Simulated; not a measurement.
# LiBe (P2_1/m): comparison of norm-conserving and PAW potentials from a Python script

Do two kinds of potentials agree on LiBe (P2_1/m)? Wanted for LiBe (P2_1/m): a comparison of norm-conserving and PAW potentials.

All numbers are computed with the Python package of the program. The levels of theory stand in the script.

## (1) The system

Symmetry: P2_1/m, No. 11, monoclinic system. The conventional cell has a = 2.296 Å, b = 3.613 Å, c = 5.528 Å, α = 90.00°, β = 94.17°, γ = 90.00°. Li (site symmetry m) has 4 Li at 2.30 to 2.67 Å and 5 Be at 2.33 to 2.65 Å as nearest neighbours. Be (site symmetry m) has 6 Be at 2.28 to 2.32 Å and 5 Li at 2.33 to 2.65 Å as nearest neighbours.

No structure file is read: the coordinates are typed or built in the script.

## (2) Script

File libe_nc_paw.py:

```python
"""Two kinds of potentials on LiBe."""

import dft as az
from ase import Atoms
import numpy as np


def count_gap(report):
    # lowest empty less highest filled band, counting bands; zero where they overlap
    return max(report.get("gap_by_band_count_ev") or 0.0, 0.0)

atoms = Atoms(
    ["Li", "Li", "Be", "Be"],
    scaled_positions=[
        (0.736848, 0.25, 0.154858),
        (0.263152, 0.75, 0.845142),
        (0.756418, 0.25, 0.576172),
        (0.243582, 0.75, 0.423828),
    ],
    cell=[
        (2.295986, 0.0, 0.0),
        (0.0, 3.612773, 0.0),
        (-0.401743, 0.0, 5.513526),
    ],
    pbc=True,
)
xtal = az.Crystal.from_ase(atoms)

setup = (
    xtal.calculation()
    .functional("PBE", dispersion="D4")
    .kpoints(mesh=(8, 5, 4))
    .occupations("fermi_dirac", width=0.01)
    .stress()
    .forces()
    .band_table()
)
variants = {
    "PAW": setup.pseudopotentials("paw"),
    "norm-conserving": setup.pseudopotentials("nc"),
}
# totals differ by the cores that each treatment holds, so compare what does not depend on them
rows = []
for label, variant in variants.items():
    r = variant.run(threads=1, backend="cpu").report
    levels = np.array(r["eigenvalues_ev"][0]) - r["fermi_energy_ev"]
    print(label, "levels at the first k-point near E_F:", np.round(levels[np.abs(levels) < 5], 3))
    rows.append((label, r["n_electrons"], np.trace(r["stress_gpa"]) / 3, float(np.abs(r["forces_ev_ang"]).max()), count_gap(r)))
for row in rows:
    print("; ".join(f"{name} = {round(v, 4) if isinstance(v, float) else v}" for name, v in zip(["treatment", "electrons in bands", "P GPa", "max force component eV/A", "gap by band count eV"], row)))
```

## (3) What the engine is handed

The package turns the script's settings into the engine's input (first run):

```yaml
crystal:
  lattice:
    - [2.295986, 0.0, 0.0]
    - [0.0, 3.612773, 0.0]
    - [-0.401743, 0.0, 5.513526]
  atoms:
    - { symbol: Li, position: [0.736848, 0.25, 0.154858] }
    - { symbol: Li, position: [0.263152, 0.7499999999999999, 0.845142] }
    - { symbol: Be, position: [0.7564180000000001, 0.25, 0.576172] }
    - { symbol: Be, position: [0.243582, 0.7499999999999999, 0.423828] }
kpoints:
  mp_grid:
    grid: [8, 5, 4]
hamiltonian:
  xc: pbe
  dispersion: d4
  pseudopotentials:
    kind: paw
scf:
  occupations:
    method: fermi_dirac
    width: 0.01
output:
  forces: true
  stress: true
  eigenvalues: true
```

## (4) Running it

Run with:

```sh
$ python libe_nc_paw.py
```

Log:

```text
DeckWarning: basis.ecutwfc = 420 eV, auto-derived from the records' recommended cutoffs: set by Li (normal level)
PAW levels at the first k-point near E_F: [-2.935 -2.08  -0.609  4.496]
DeckWarning: basis.ecutwfc = 1800 eV, auto-derived from the records' recommended cutoffs: set by Be (normal level)
norm-conserving levels at the first k-point near E_F: [-2.935 -2.079 -0.609  4.497]
treatment = PAW; electrons in bands = 10.0; P GPa = -0.9106; max force component eV/A = 0.0932; gap by band count eV = 0.0
treatment = norm-conserving; electrons in bands = 14.0; P GPa = -0.8556; max force component eV/A = 0.089; gap by band count eV = 0.0
```

(Warnings from the package without file and line.)

Run time: 11 s. Hardware: 1 thread of Arm Neoverse V2, shared host; peak memory 0.55 GiB.

## (5) Inputs of later runs

The engine's inputs for the other runs:

Run 2, against run 1:

```diff
@@ -18 +18 @@
-    kind: paw
+    kind: nc
```

## (6) Run by run

The 2 runs, in the order started:

| run | potentials | energy (eV/atom) | pressure (GPa) | SCF cycles | CPU time (s) |
| --- | --- | --- | --- | --- | --- |
| 1 | paw | -148.6173 | -0.91 | 6 | 1.5 |
| 2 | nc | -294.0296 | -0.86 | 8 | 8.6 |

Energies are free energies F = E - TS of the smeared occupations. Totals hang on method, basis and potentials, so only like runs compare.

## (7) Summary of results

```
              quantity     value
         runs compared         2
difference in pressure  0.05 GPa
```

What this shows: PAW gives -0.911 GPa and norm-conserving -0.856 GPa, 0.05 GPa apart. They took 1.5 and 8.6 s of processor time. What to keep in mind:
- The computed bands are complete only to about 4.3 eV above the Fermi level.
- For a metal this k-point mesh is coarse: on a finer one energies can move by several to tens of meV an atom and pressures by half a GPa or more, differences at one mesh by less.
- This cell is a computed structure, which may not be the phase found in nature.
- Stress is positive in compression.
